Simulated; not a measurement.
# Molecular dynamics of Co2Cu3Ge2Se8

The input (input.yaml):

```yaml
crystal:
  lattice:
    - [5.712129, 0.0, 0.0]
    - [0.0, 5.712129, 0.0]
    - [0.0, 0.0, 11.38821]
  atoms:
    - { symbol: Co, position: [0.0608188, -0.01494681, 0.49725771], spin: 1.8 }
    - { symbol: Cu, position: [0.00548391, 0.01004364, 0.01753418] }
    - { symbol: Cu, position: [0.48605479, -0.04847853, 0.24552903] }
    - { symbol: Ge, position: [0.00490405, 0.49590505, 0.26650029] }
    - { symbol: Se, position: [0.33895008, 0.75662965, 0.85884535] }
    - { symbol: Se, position: [0.30918783, 0.19650047, 0.64482183] }
    - { symbol: Se, position: [0.30010179, 0.71460569, 0.39001437] }
    - { symbol: Se, position: [0.26788758, 0.24247768, 0.12937491] }
    - { symbol: Co, position: [0.51372666, 0.49076835, -0.00551875], spin: 1.8 }
    - { symbol: Cu, position: [0.5588468, 0.47702787, 0.53824305] }
    - { symbol: Ge, position: [0.5948165, -0.03285057, 0.73915639] }
    - { symbol: Se, position: [0.78710506, 0.25045088, 0.38948084] }
    - { symbol: Se, position: [0.76240669, 0.73833797, 0.12717445] }
    - { symbol: Se, position: [0.7940896, 0.2259664, 0.89257529] }
    - { symbol: Se, position: [0.8231676, 0.75263541, 0.61223345] }
magnetization:
  spin_polarized: true
basis:
  ecutwfc: 420.0
kpoints:
  mp_grid: { grid: [2, 2, 1] }
hamiltonian:
  xc: pbe
scf:
  occupations: { method: fermi_dirac, width: 0.05 }
  lower_state_search: "off"
md:
  timestep: 3
  n_steps: 180
  ensemble: nve
  temperature: 1170.0
  initial_velocities: maxwell_boltzmann
  seed: 417213
```

Command:

```bash
$ dft run input.yaml --threads 4 --pin off --max-ram 10240MiB --backend cpu --events-out ev --progress --plain --runs-dir out
```

It goes on from the last frame of an earlier run, with new velocities.

Output, in part (step lines):

```
md step     0: t =     0.00 fs  T =  1170.0 K  F+E_penalty+E_count = -82471.65774689 eV  E_kin = 2.117279 eV  conserved = -82469.54046811 eV  (32 SCF iters)
md step     1: t =     3.00 fs  T =  1197.2 K  F+E_penalty+E_count = -82471.70716014 eV  E_kin = 2.166500 eV  conserved = -82469.54065991 eV  (22 SCF iters)
md step     2: t =     6.00 fs  T =  1217.4 K  F+E_penalty+E_count = -82471.74394351 eV  E_kin = 2.203141 eV  conserved = -82469.54080284 eV  (22 SCF iters)
md step     3: t =     9.00 fs  T =  1229.3 K  F+E_penalty+E_count = -82471.76556186 eV  E_kin = 2.224662 eV  conserved = -82469.54089973 eV  (21 SCF iters)
md step     4: t =    12.00 fs  T =  1231.9 K  F+E_penalty+E_count = -82471.77019253 eV  E_kin = 2.229234 eV  conserved = -82469.54095895 eV  (19 SCF iters)
md step     5: t =    15.00 fs  T =  1224.4 K  F+E_penalty+E_count = -82471.75665937 eV  E_kin = 2.215680 eV  conserved = -82469.54097949 eV  (22 SCF iters)
md step     6: t =    18.00 fs  T =  1206.6 K  F+E_penalty+E_count = -82471.72445300 eV  E_kin = 2.183498 eV  conserved = -82469.54095506 eV  (19 SCF iters)
md step     7: t =    21.00 fs  T =  1178.6 K  F+E_penalty+E_count = -82471.67380965 eV  E_kin = 2.132930 eV  conserved = -82469.54087953 eV  (21 SCF iters)
[... lines left out ...]
md step   180: t =   540.00 fs  T =   823.5 K  F+E_penalty+E_count = -82471.02992875 eV  E_kin = 1.490162 eV  conserved = -82469.53976644 eV  (16 SCF iters)
```

The steps, from the saved trajectory:

```tsv
time (fs)	T (K)	potential energy less start (eV)	conserved less start (meV/atom)
0	1170	0.000	0.00
18	1207	-0.067	-0.03
36	924	0.445	0.05
54	621	0.995	0.10
72	502	1.210	0.06
90	420	1.359	0.04
108	337	1.508	0.11
126	433	1.334	0.05
144	551	1.121	0.07
162	680	0.888	0.08
180	882	0.523	0.05
198	1059	0.201	0.02
216	1119	0.092	0.00
234	996	0.315	0.00
252	779	0.709	0.08
270	762	0.739	0.06
288	865	0.552	0.03
306	925	0.443	-0.01
324	793	0.682	0.04
342	689	0.871	0.07
360	723	0.810	0.00
378	660	0.923	0.03
396	657	0.930	0.10
414	926	0.440	-0.02
432	1045	0.226	-0.03
450	934	0.427	0.03
468	842	0.595	0.06
486	878	0.528	-0.01
504	803	0.664	0.01
522	711	0.832	0.07
540	823	0.628	0.05
```

All steps were run. The conserved energy stayed within 0.12 meV per atom of its start (net change 0.047 meV per atom), so the integration is sound. A run of 0.54 ps of so small a system gives no equilibrium averages. Limits of this set-up: coarse k mesh, a small cell, in which the defect meets its images, a typed lattice constant that wasn't relaxed here.

Mean squared displacements from the first frame to the last, about the centre of mass: Co 0.08 Å², Cu 0.37 Å², Ge 0.09 Å², Se 0.09 Å².

Last frame:

```xyz
15
Lattice="5.7121 0.0000 0.0000 0.0000 5.7121 0.0000 0.0000 0.0000 11.3882" Properties=species:S:1:pos:R:3
Co 0.355 -0.261 5.773
Cu 0.165 -0.281 -0.349
Cu 3.515 -0.066 3.024
Ge 0.063 2.923 2.876
Se 1.692 4.205 9.750
Se 1.664 1.353 7.321
Se 1.772 4.133 4.293
Se 1.249 1.334 1.388
Co 2.847 2.573 0.184
Cu 3.287 2.664 6.308
Ge 3.045 -0.041 8.503
Se 4.663 1.347 4.425
Se 4.457 4.168 1.174
Se 4.502 1.570 10.138
Se 4.610 4.277 7.488
```

The run took 32 min on 4 threads of Intel(R) Xeon(R) Platinum 8259CL CPU @ 2.50GHz (Skylake/Cascade Lake) (shared host), peak memory 1.6 GiB.
